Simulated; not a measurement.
# GaPO4 (gallium phosphate): the structure under pressure, part 2 of 4

The task, for GaPO4 (gallium phosphate): follow the structure under pressure.

DFT PBEsol, scalar-relativistic, plane waves, PAW. Earlier steps stand in the parts before.

## 3. Relaxing cell and atoms: 5 GPa

It takes the final geometry of step 2.

Contents of input.yaml:

```yaml
crystal:
  lattice:
    - [4.9227853039, 0.0, 0.0]
    - [-2.461392652, 4.2632571306, 0.0]
    - [0.0, 0.0, 11.1081706449]
  atoms:
    - { symbol: Ga, position: [0.4569876543, 0.0, 0.3333333333] }
    - { symbol: Ga, position: [0.0, 0.4569876543, 0.6666666667] }
    - { symbol: Ga, position: [0.5430123457, 0.5430123457, 0.0] }
    - { symbol: P, position: [0.4573486374, 0.0, 0.8333333333] }
    - { symbol: P, position: [0.0, 0.4573486374, 0.1666666667] }
    - { symbol: P, position: [0.5426513626, 0.5426513626, 0.5] }
    - { symbol: O, position: [0.4063413663, 0.3179830266, 0.3916107258] }
    - { symbol: O, position: [0.6820169734, 0.0883583397, 0.7249440591] }
    - { symbol: O, position: [0.9116416603, 0.5936586337, 0.0582773925] }
    - { symbol: O, position: [0.3179830266, 0.4063413663, 0.6083892742] }
    - { symbol: O, position: [0.0883583397, 0.6820169734, 0.2750559409] }
    - { symbol: O, position: [0.5936586337, 0.9116416603, 0.9417226075] }
    - { symbol: O, position: [0.4086555491, 0.2740139408, 0.8714594824] }
    - { symbol: O, position: [0.7259860592, 0.1346416083, 0.2047928158] }
    - { symbol: O, position: [0.8653583917, 0.5913444509, 0.5381261491] }
    - { symbol: O, position: [0.2740139408, 0.4086555491, 0.1285405176] }
    - { symbol: O, position: [0.1346416083, 0.7259860592, 0.7952071842] }
    - { symbol: O, position: [0.5913444509, 0.8653583917, 0.4618738509] }
scf:
  occupations: { method: fixed }
output:
  forces: true
  stress: true
  eigenvalues: true
hamiltonian:
  xc: pbesol
kpoints:
  mp_grid: { grid: [4, 4, 2] }
basis:
  ecutwfc: 600
relax:
  f_tol: 0.004
  max_steps: 80
  cell: { stress_tol: 0.05, p_target: 5.0 }
```

Command:

```
dft run input.yaml --threads 8 --pin off --max-ram 16384MiB --backend cpu --events-out ev --progress --plain --runs-dir out
```

Standard output:

```text
Warning: RAYON_NUM_THREADS=8 ignored (pool sized by the plan → 8); use --threads N
[... 8 set-up lines as earlier in the session ...]
Crystal: 18 atoms, lattice volume = 233.128 Å³
Basis set: ecut = 600 eV, 7773 PW (Γ), exchange–correlation on 80×80×180 points (8 copies of the dense FFT grid, shifted against one another)
Bands: 81, of which v1, the nominal top of the filled ones, is band 63 counted from 1 (62 counted from 0)
[... 1 set-up line as earlier in the session ...]
Space group: P3121 (ITA 152), of the structure as read, at distance tolerance 6.2e-5 Å
k-points: 8 of 32 (time reversal used)
[... 13 set-up lines as earlier in the session ...]
SCF iter   1: F=—  HF=-20188.419169 eV  |F-HF|=—  |Δ(HF+E_count)|=         —  Δρ=1.19e-2  dr2=2.51e-1  ethr=1.77e-3  ⟨swp⟩=5.0  Hψ=2662  notcnv=0  defer=120
preconditioner: auto → Resta (q_TF=auto, 2.462 Å⁻¹)  ε∞=3.4  [insulator: Δε(μ)=4.468 eV  Ē_g=17.442 eV  n_scr=50 (ndim 8)  ℏωp=27.3 eV  f_vac=0.152  ε∞_Penn≈3.4]
SCF iter   2: F=—  HF=-20188.348035 eV  |F-HF|=—  |Δ(HF+E_count)|=   7.11e-2  Δρ=1.76e-3  dr2=3.95e-3  ethr=1.99e-4  ⟨swp⟩=2.9  Hψ=1045  notcnv=0  defer=127
SCF iter   3: F=—  HF=-20188.348177 eV  |F-HF|=—  |Δ(HF+E_count)|=   1.42e-4  Δρ=8.47e-4  dr2=1.19e-3  ethr=3.14e-6  ⟨swp⟩=2.6  Hψ=876  notcnv=0  defer=127
SCF iter   4: F=—  HF=-20188.348504 eV  |F-HF|=—  |Δ(HF+E_count)|=   3.27e-4  Δρ=3.87e-4  dr2=2.57e-4  ethr=9.43e-7  ⟨swp⟩=2.9  Hψ=1061  notcnv=0  defer=127
SCF iter   5: F=—  HF=-20188.348533 eV  |F-HF|=—  |Δ(HF+E_count)|=   2.89e-5  Δρ=9.79e-5  dr2=2.54e-5  ethr=2.04e-7  ⟨swp⟩=2.9  Hψ=1186  notcnv=0  defer=127
SCF iter   6: F=—  HF=-20188.348532 eV  |F-HF|=—  |Δ(HF+E_count)|=   5.48e-7  Δρ=2.33e-5  dr2=1.69e-6  ethr=2.02e-8  ⟨swp⟩=2.2  Hψ=1062  notcnv=0  defer=124
SCF iter   7: F=-20188.348535 eV  HF=-20188.348535 eV  |F-HF|=9.86e-8  |Δ(HF+E_count)|=   3.02e-6  Δρ=4.12e-6  dr2=4.29e-8  ethr=7.94e-11  ⟨swp⟩=16.9  Hψ=4559  notcnv=0
SCF 1 converged in 7 iterations: F = -20188.348535 eV  dr2 = 4.29e-8
relax step   1: F+E_penalty+E_count = -20188.34853546 eV  Δ(F+E_penalty+E_count) = +0.000e0 eV  max|allowed force component| = 1.262e-3 eV/Å  Δτ_max = 0.0000 Å  P = +0.001 GPa  Ω = 233.128 Å³  (7 SCF iters, dr2 threshold 1.00e-7 eV, accepted)
Crystal: 18 atoms, lattice volume = 223.819 Å³
Basis set: ecut = 600 eV, 7519 PW (Γ), exchange–correlation on 80×80×180 points (8 copies of the dense FFT grid, shifted against one another)
Initial density: handed on by an earlier stage of this run
Initial wavefunctions: those handed on with the density
iter 1 solved again at ethr=6.05e-5 eV; its pass at ethr=3.10e-3 eV (dr2=7.62e-2 eV) is discarded
SCF iter   1: F=—  HF=-20188.307404 eV  |F-HF|=—  |Δ(HF+E_count)|=         —  Δρ=8.88e-3  dr2=7.65e-2  ethr=6.05e-5  ⟨swp⟩=2.6  Hψ=2928  notcnv=0  defer=128
preconditioner: auto → Resta (q_TF=auto, 2.479 Å⁻¹)  ε∞=3.5  [insulator: Δε(μ)=4.754 eV  Ē_g=17.694 eV  n_scr=50 (ndim 8)  ℏωp=27.9 eV  f_vac=0.123  ε∞_Penn≈3.5]
SCF iter   2: F=—  HF=-20188.290820 eV  |F-HF|=—  |Δ(HF+E_count)|=   1.66e-2  Δρ=4.54e-3  dr2=1.68e-2  ethr=6.05e-5  ⟨swp⟩=2.1  Hψ=968  notcnv=0  defer=128
SCF iter   3: F=—  HF=-20188.288772 eV  |F-HF|=—  |Δ(HF+E_count)|=   2.05e-3  Δρ=1.05e-3  dr2=1.95e-3  ethr=1.33e-5  ⟨swp⟩=2.8  Hψ=1007  notcnv=0  defer=127
SCF iter   4: F=—  HF=-20188.288435 eV  |F-HF|=—  |Δ(HF+E_count)|=   3.37e-4  Δρ=3.33e-4  dr2=1.78e-4  ethr=1.55e-6  ⟨swp⟩=2.0  Hψ=996  notcnv=0  defer=127
SCF iter   5: F=—  HF=-20188.288665 eV  |F-HF|=—  |Δ(HF+E_count)|=   2.30e-4  Δρ=1.58e-4  dr2=4.07e-5  ethr=1.41e-7  ⟨swp⟩=2.0  Hψ=1120  notcnv=0  defer=121
SCF iter   6: F=—  HF=-20188.288666 eV  |F-HF|=—  |Δ(HF+E_count)|=   3.01e-7  Δρ=3.49e-5  dr2=3.11e-6  ethr=3.23e-8  ⟨swp⟩=2.0  Hψ=982  notcnv=0  defer=123
SCF iter   7: F=-20188.288671 eV  HF=-20188.288670 eV  |F-HF|=1.82e-7  |Δ(HF+E_count)|=   4.74e-6  Δρ=1.13e-5  dr2=2.90e-7  ethr=1.43e-9  ⟨swp⟩=16.4  Hψ=4172  notcnv=0
SCF 2 converged in 7 iterations: F = -20188.288671 eV  dr2 = 2.90e-7
relax step   2: F+E_penalty+E_count = -20188.28867056 eV  Δ(F+E_penalty+E_count) = +5.986e-2 eV  max|allowed force component| = 1.408e-1 eV/Å  Δτ_max = 0.0458 Å  P = +3.154 GPa  Ω = 223.819 Å³  energy of the carried Pulay correction = +1.505e-3 eV  (7 SCF iters, dr2 threshold 1.80e-6 eV, accepted)
Crystal: 18 atoms, lattice volume = 210.004 Å³
Basis set: ecut = 600 eV, 7015 PW (Γ), exchange–correlation on 80×80×180 points (8 copies of the dense FFT grid, shifted against one another)
iter 1 solved again at ethr=1.88e-4 eV; its pass at ethr=3.10e-3 eV (dr2=2.36e-1 eV) is discarded
SCF iter   1: F=—  HF=-20188.074015 eV  |F-HF|=—  |Δ(HF+E_count)|=         —  Δρ=1.75e-2  dr2=2.36e-1  ethr=1.88e-4  ⟨swp⟩=2.4  Hψ=2553  notcnv=0  defer=126
preconditioner: auto → Resta (q_TF=auto, 2.506 Å⁻¹)  ε∞=3.6  [insulator: Δε(μ)=4.879 eV  Ē_g=17.879 eV  n_scr=50 (ndim 8)  ℏωp=28.8 eV  f_vac=0.090  ε∞_Penn≈3.6]
SCF iter   2: F=—  HF=-20188.025968 eV  |F-HF|=—  |Δ(HF+E_count)|=   4.80e-2  Δρ=9.10e-3  dr2=6.02e-2  ethr=1.87e-4  ⟨swp⟩=3.1  Hψ=956  notcnv=0  defer=127
SCF iter   3: F=—  HF=-20188.017758 eV  |F-HF|=—  |Δ(HF+E_count)|=   8.21e-3  Δρ=1.33e-3  dr2=3.14e-3  ethr=4.78e-5  ⟨swp⟩=3.0  Hψ=999  notcnv=0  defer=127
SCF iter   4: F=—  HF=-20188.016918 eV  |F-HF|=—  |Δ(HF+E_count)|=   8.40e-4  Δρ=5.54e-4  dr2=4.00e-4  ethr=2.49e-6  ⟨swp⟩=2.1  Hψ=1058  notcnv=0  defer=128
SCF iter   5: F=—  HF=-20188.017240 eV  |F-HF|=—  |Δ(HF+E_count)|=   3.22e-4  Δρ=2.21e-4  dr2=7.79e-5  ethr=3.17e-7  ⟨swp⟩=2.0  Hψ=1069  notcnv=0  defer=127
SCF iter   6: F=—  HF=-20188.017228 eV  |F-HF|=—  |Δ(HF+E_count)|=   1.13e-5  Δρ=5.97e-5  dr2=9.31e-6  ethr=6.18e-8  ⟨swp⟩=2.0  Hψ=980  notcnv=0  defer=127
SCF iter   7: F=-20188.017241 eV  HF=-20188.017240 eV  |F-HF|=5.71e-7  |Δ(HF+E_count)|=   1.20e-5  Δρ=1.62e-5  dr2=7.41e-7  ethr=1.43e-9  ⟨swp⟩=17.5  Hψ=4837  notcnv=0
SCF 3 converged in 7 iterations: F = -20188.017241 eV  dr2 = 7.41e-7
relax step   3: F+E_penalty+E_count = -20188.01724084 eV  Δ(F+E_penalty+E_count) = +2.714e-1 eV  max|allowed force component| = 1.924e-1 eV/Å  Δτ_max = 0.0956 Å  P = +6.649 GPa  Ω = 210.004 Å³  energy of the carried Pulay correction = +3.933e-3 eV  (7 SCF iters, dr2 threshold 1.80e-6 eV, accepted)
[... 11 lines left out ...]
relax step   4: F+E_penalty+E_count = -20188.00325675 eV  Δ(F+E_penalty+E_count) = +1.398e-2 eV  max|allowed force component| = 1.394e-1 eV/Å  Δτ_max = 0.0228 Å  P = +5.834 GPa  Ω = 208.901 Å³  energy of the carried Pulay correction = +4.129e-3 eV  (6 SCF iters, dr2 threshold 1.80e-6 eV, accepted)
[... 10 lines left out ...]
relax step   5: F+E_penalty+E_count = -20188.00808174 eV  Δ(F+E_penalty+E_count) = -4.825e-3 eV  max|allowed force component| = 6.655e-2 eV/Å  Δτ_max = 0.0150 Å  P = +4.913 GPa  Ω = 208.924 Å³  energy of the carried Pulay correction = +4.121e-3 eV  (5 SCF iters, dr2 threshold 1.80e-6 eV, accepted)
[... 10 lines left out ...]
relax step   6: F+E_penalty+E_count = -20188.00861020 eV  Δ(F+E_penalty+E_count) = -5.285e-4 eV  max|allowed force component| = 2.849e-3 eV/Å  Δτ_max = 0.0066 Å  P = +5.002 GPa  Ω = 208.914 Å³  energy of the carried Pulay correction = +4.123e-3 eV  (6 SCF iters, dr2 threshold 2.77e-7 eV, accepted)
Initial wavefunctions: pseudopotential atomic-orbital guess (no wavefunctions were taken with the density)
iter 1 solved again at ethr=6.03e-8 eV; its pass at ethr=3.10e-3 eV (dr2=7.60e-5 eV) is discarded
SCF iter   1: F=—  HF=-20188.005258 eV  |F-HF|=—  |Δ(HF+E_count)|=         —  Δρ=1.21e-4  dr2=2.51e-6  ethr=6.03e-8  ⟨swp⟩=4.5  Hψ=4680  notcnv=0  defer=127
preconditioner: auto → Resta (q_TF=auto, 2.508 Å⁻¹)  ε∞=3.6  [insulator: Δε(μ)=4.760 eV  Ē_g=17.736 eV  n_scr=50 (ndim 8)  ℏωp=28.8 eV  f_vac=0.092  ε∞_Penn≈3.6]
SCF iter   2: F=—  HF=-20188.005404 eV  |F-HF|=—  |Δ(HF+E_count)|=   1.46e-4  Δρ=6.32e-5  dr2=7.86e-7  ethr=1.99e-9  ⟨swp⟩=2.8  Hψ=1175  notcnv=0  defer=127
SCF iter   3: F=—  HF=-20188.005406 eV  |F-HF|=—  |Δ(HF+E_count)|=   2.38e-6  Δρ=8.43e-6  dr2=5.53e-8  ethr=6.23e-10  ⟨swp⟩=2.0  Hψ=941  notcnv=0  defer=127
SCF iter   4: F=—  HF=-20188.005406 eV  |F-HF|=—  |Δ(HF+E_count)|=   2.34e-8  Δρ=9.73e-7  dr2=1.40e-9  ethr=4.39e-11  ⟨swp⟩=2.0  Hψ=1044  notcnv=0  defer=127
SCF iter   5: F=—  HF=-20188.005406 eV  |F-HF|=—  |Δ(HF+E_count)|=   1.72e-9  Δρ=5.01e-7  dr2=4.12e-10  ethr=1.00e-12  ⟨swp⟩=16.9  Hψ=4455  notcnv=0
SCF iter   6: F=-20188.005406 eV  HF=-20188.005406 eV  |F-HF|=4.37e-11  |Δ(HF+E_count)|=  4.55e-10  Δρ=1.47e-7  dr2=4.74e-11  ethr=1.00e-12  ⟨swp⟩=5.0  Hψ=2289  notcnv=0
SCF 7 converged in 6 iterations: F = -20188.005406 eV  dr2 = 4.74e-11
relax step   7: F+E_penalty+E_count = -20188.00540635 eV  Δ(F+E_penalty+E_count) = +3.204e-3 eV  max|allowed force component| = 2.939e-3 eV/Å  Δτ_max = 0.0000 Å  P = +4.992 GPa  Ω = 208.914 Å³  stress off target by 1.15e-2 GPa  SCF on the basis re-selected at this cell (its energy is not comparable with the rows above)  (6 SCF iters)
basis re-selected at this cell: Δ(F+E_penalty+E_count) = +3.204e-3 eV, ΔP = -0.010 GPa vs the last step (what re-selecting the basis moved, of the pressure what is left beyond the Pulay correction that the steps carried, after the strain that the cell walked since its last selection, with what the two solves' SCF thresholds leave and, on support functions, any second-order correction that the steps lacked; it is no measure of the basis error at this ecutwfc). This SCF's stress stands 1.15e-2 GPa from its target on what of the cell is left free (relax.cell.stress_tol is 5.00e-2 GPa) and its largest allowed force component is 2.94e-3 eV/Å (relax.f_tol is 4.00e-3 eV/Å): within both
SCF converged after 6 iterations
Free energy (F): -20188.005406 eV
Harris-Foulkes:  -20188.005406 eV  (|F-HF|=4.37e-11)
Internal energy: -20188.005406 eV  (E = F + TS)
E sigma→0 (E₀):  -20188.005406 eV
Fermi energy:    4.357243 eV
--- Per-component energies (eV) ---
  E_band       = -488.720185
  E_kinetic    = 2707.575286
  E_local      = -11671.529420  (includes V_loc(G=0)·N_el)
  E_nonlocal   = 1980.199526
  E_hartree    = 4858.268615
  E_xc         = -1263.836605
  E_vxc        = -1480.423876  (∫ρ·V_xc dr)
  E_paw        = -9374.422633  (= ΣΔE_a)
  E_vpaw       = -1741.086349  (= ΣTr[D̂ρ^β])
  E_aug_tail   = 0.007405  (compensation charges beyond the density's cutoff)
  E_ewald      = -7427.418255
  E_core_change = 3.150677  (= ΣΔE_core)
  E_smearing   = -0.000000  (= −TS)
  E_closure    = 0.000000  (closes the sum)
  Σ components = -20188.005406   (vs F -20188.005406, Δ=0.00e0)
--- Forces (eV/Å), atoms counted from 1 ---
  atom   1  Ga     0.00090861     0.00000000    -0.00000000
  atom   2  Ga    -0.00045431     0.00078688    -0.00000000
  atom   3  Ga    -0.00045431    -0.00078688     0.00000000
  atom   4  P      0.00293931     0.00000000     0.00000000
  atom   5  P     -0.00146965     0.00254552    -0.00000000
  atom   6  P     -0.00146965    -0.00254552     0.00000000
  atom   7  O      0.00171186     0.00187691    -0.00036083
  atom   8  O     -0.00248138     0.00054406    -0.00036083
  atom   9  O      0.00076952    -0.00242097    -0.00036083
  atom  10  O      0.00076952     0.00242097     0.00036083
  atom  11  O      0.00171186    -0.00187691     0.00036083
  atom  12  O     -0.00248138    -0.00054406     0.00036083
  atom  13  O     -0.00115461     0.00209198     0.00144519
  atom  14  O     -0.00123441    -0.00204591     0.00144519
  atom  15  O      0.00238901    -0.00004607     0.00144519
  atom  16  O      0.00238901     0.00004607    -0.00144519
  atom  17  O     -0.00115461    -0.00209198    -0.00144519
  atom  18  O     -0.00123441     0.00204591    -0.00144519
  max |Σ_I F_I| component: 1.64e-16 eV/Å
--- Stress (GPa, compression-positive) ---
        4.988497      -0.000000      -0.000000
       -0.000000       4.988497      -0.000000
       -0.000000      -0.000000       4.997915
  P = ⅓ Tr σ = 4.9916 GPa (49.916 kbar)
--- Band table (eV; the first three rows and the last of 8) ---
  k-point 0: bands = ["-16.1198", "-15.8499", "-15.8499", "-13.6732", "-13.6732", "-13.4259", "-13.3580", "-13.3580", "-13.3208", "-13.2200", "-13.2200", "-13.1041", "-8.2258", "-8.2258", "-8.0969", "-8.0862", "-8.0862", "-8.0671", "-8.0644", "-8.0644", "-8.0336", "-8.0334", "-8.0334", "-7.9818", "-7.9778", "-7.9440", "-7.9440", "-4.7154", "-3.7129", "-3.7129", "-1.8474", "-1.8474", "-1.4385", "-0.9810", "-0.9810", "-0.7542", "-0.7135", "-0.7135", "-0.5167", "1.2486", "1.2486", "1.4758", "1.4758", "1.4993", "2.0575", "2.0691", "2.2289", "2.2289", "2.6545", "2.6944", "2.6944", "2.9787", "3.0581", "3.0581", "3.3679", "3.3762", "3.3762", "3.4709", "3.7230", "3.7230", "4.0581", "4.2924", "4.2924", "9.1168", "10.8757", "10.8757", "12.8765", "12.8765", "13.4697", "13.6624", "13.6624", "14.2985", "14.2985", "14.8519", "15.0915", "15.0915", "15.3964", "15.4093", "15.8252", "15.9344", "15.9344"]
  k-point 1: bands = ["-16.0373", "-16.0373", "-15.7403", "-13.7860", "-13.4942", "-13.4942", "-13.3567", "-13.3376", "-13.3376", "-13.2628", "-13.1443", "-13.1443", "-8.2911", "-8.0976", "-8.0976", "-8.0868", "-8.0811", "-8.0811", "-8.0664", "-8.0664", "-8.0603", "-8.0350", "-8.0202", "-8.0202", "-7.9626", "-7.9626", "-7.9375", "-4.4371", "-4.4371", "-3.0124", "-2.3893", "-1.5321", "-1.5321", "-0.9706", "-0.8126", "-0.8126", "-0.7466", "-0.6085", "-0.6085", "0.8935", "1.2150", "1.5401", "1.5401", "1.8245", "1.8245", "2.2224", "2.3723", "2.3723", "2.5282", "2.5282", "2.9050", "2.9050", "3.0432", "3.0844", "3.3272", "3.3422", "3.3422", "3.4460", "3.4460", "4.0800", "4.1276", "4.1276", "4.2559", "9.7177", "9.7177", "11.4483", "12.9630", "13.0988", "13.4225", "13.4277", "13.4277", "14.4727", "14.4727", "14.7757", "14.7757", "15.3626", "15.4015", "15.4015", "15.9098", "15.9098", "16.0155"]
  k-point 2: bands = ["-15.9955", "-15.7945", "-15.7762", "-13.6805", "-13.6323", "-13.4641", "-13.4313", "-13.4055", "-13.3613", "-13.3375", "-13.2571", "-13.1768", "-8.2941", "-8.2549", "-8.1557", "-8.1060", "-8.0883", "-8.0808", "-8.0665", "-8.0629", "-8.0557", "-8.0503", "-8.0371", "-7.9985", "-7.9942", "-7.9772", "-7.9473", "-4.2628", "-3.7477", "-3.3592", "-2.2349", "-1.8241", "-1.1974", "-1.1149", "-0.8831", "-0.8066", "-0.6968", "-0.4449", "-0.3678", "0.9433", "1.0633", "1.2432", "1.4283", "1.5372", "1.7932", "2.1001", "2.2861", "2.3912", "2.4886", "2.6661", "2.7024", "2.9287", "3.0358", "3.0990", "3.2261", "3.4270", "3.5140", "3.6702", "3.7961", "3.8860", "4.1210", "4.2397", "4.3342", "10.0317", "11.0423", "11.2508", "12.8052", "13.1519", "13.3559", "13.5775", "13.6513", "14.0679", "14.1769", "14.6339", "14.8614", "14.9824", "15.0793", "15.2717", "15.3722", "15.7647", "15.9602"]
  k-point 7: bands = ["-15.8154", "-15.7774", "-15.6949", "-13.6839", "-13.6137", "-13.5880", "-13.4901", "-13.4551", "-13.3873", "-13.3601", "-13.3040", "-13.2842", "-8.3452", "-8.2858", "-8.2644", "-8.1070", "-8.1000", "-8.0815", "-8.0726", "-8.0699", "-8.0628", "-8.0592", "-8.0414", "-8.0258", "-8.0046", "-7.9798", "-7.9476", "-3.7014", "-3.6919", "-2.7687", "-2.7005", "-1.8986", "-1.8043", "-0.8941", "-0.8906", "-0.5918", "-0.5609", "-0.3035", "-0.1808", "0.9252", "1.0111", "1.2340", "1.2560", "1.4031", "1.5244", "2.0360", "2.0678", "2.3213", "2.4079", "2.5983", "2.6733", "2.8854", "2.9312", "2.9859", "3.4500", "3.5029", "3.7446", "3.8649", "4.0193", "4.1259", "4.1576", "4.1950", "4.3292", "11.0679", "11.1139", "11.3642", "12.8235", "13.0536", "13.3088", "13.5245", "13.7597", "13.9766", "14.2530", "14.3702", "14.6360", "14.7803", "15.0537", "15.2635", "15.4064", "15.6123", "15.6581"]
--- Relaxed structure (6 steps of the walk, 6 accepted, 1 SCFs on fresh bases) ---
  F+E_penalty+E_count = -20188.00540635 eV   max|allowed force component| = 2.939e-3 eV/Å   (the final SCF, on the basis selected at the relaxed cell)
  cell:  # Å, volume = 208.9135 Å³
    - [4.703529827498845, 2.758176487341625e-11, -5.730813663575694e-18]
    - [-2.351764913773309, 4.073376318058047, -5.73081366345928e-18]
    - [-1.2931471144537082e-17, -2.239796503894909e-17, 10.904058399745026]
  atoms:
    - { symbol: Ga, position: [0.4451922676604428, -9.620631637919074e-19, 0.33333333333333337] }
    - { symbol: Ga, position: [3.665749375140335e-18, 0.4451922676604426, 0.6666666666666666] }
    - { symbol: Ga, position: [0.5548077323395573, 0.5548077323395574, 2.846829968654959e-19] }
    - { symbol: P, position: [0.4397396587676034, -1.1130303750368405e-18, 0.8333333333333334] }
    - { symbol: P, position: [2.8672012959414e-17, 0.43973965876760346, 0.16666666666666669] }
    - { symbol: P, position: [0.5602603412323967, 0.5602603412323965, 0.5] }
    - { symbol: O, position: [0.4012336019037058, 0.3405320212977461, 0.38701958284791965] }
    - { symbol: O, position: [0.6594679787022538, 0.0607015806059596, 0.7203529161812531] }
    - { symbol: O, position: [0.9392984193940404, 0.5987663980962943, 0.053686249514586226] }
    - { symbol: O, position: [0.34053202129774607, 0.4012336019037056, 0.6129804171520803] }
    - { symbol: O, position: [0.060701580605959704, 0.6594679787022539, 0.2796470838187471] }
    - { symbol: O, position: [0.5987663980962945, 0.9392984193940406, 0.9463137504854136] }
    - { symbol: O, position: [0.3906919959104612, 0.29162241408894585, 0.8648310216630715] }
    - { symbol: O, position: [0.708377585911054, 0.0990695818215153, 0.19816435499640483] }
    - { symbol: O, position: [0.900930418178485, 0.609308004089539, 0.531497688329738] }
    - { symbol: O, position: [0.29162241408894596, 0.3906919959104613, 0.13516897833692862] }
    - { symbol: O, position: [0.09906958182151532, 0.7083775859110539, 0.801835645003595] }
    - { symbol: O, position: [0.6093080040895388, 0.9009304181784846, 0.4685023116702621] }
```

Run time: 27 s. Hardware: 8 threads of Arm Neoverse V2, shared host; peak memory 1.2 GiB.

The steps of the relaxation:

| step | E - E(step 1) (eV/cell) | largest force component (eV/Å) | pressure (GPa) | volume (Å³) |
| --- | --- | --- | --- | --- |
| 1 | 0.0000 | 0.0013 | 0.00 | 233.13 |
| 2 | 0.0599 | 0.1408 | 3.15 | 223.82 |
| 3 | 0.3313 | 0.1924 | 6.65 | 210.00 |
| 4 | 0.3453 | 0.1394 | 5.83 | 208.90 |
| 5 | 0.3405 | 0.0666 | 4.91 | 208.92 |
| 6 | 0.3399 | 0.0028 | 5.00 | 208.91 |
| 7 | 0.3431 | 0.0029 | 4.99 | 208.91 |

Step 1 is the start. Step 7 repeats the geometry before it on a plane-wave basis chosen anew for that cell, so its energy need not be comparable with the rows above.

«Before» is this run's own start.

|  | before | after | change |
| --- | --- | --- | --- |
| a (Å) | 4.923 | 4.704 | -4.5 % |
| b (Å) | 4.923 | 4.704 | -4.5 % |
| c (Å) | 11.108 | 10.904 | -1.8 % |
| volume (Å³/atom) | 12.95 | 11.61 | -10.4 % |
| shortest distance (Å) | 1.543 | 1.539 | -0.2 % |
| space group (0.01 Å) | P3_121 | P3_121 | same |

Forces and stress were held to the start's 6 operations: a distortion of lower symmetry was not tested.

(Part 2 of 4 ends here.)
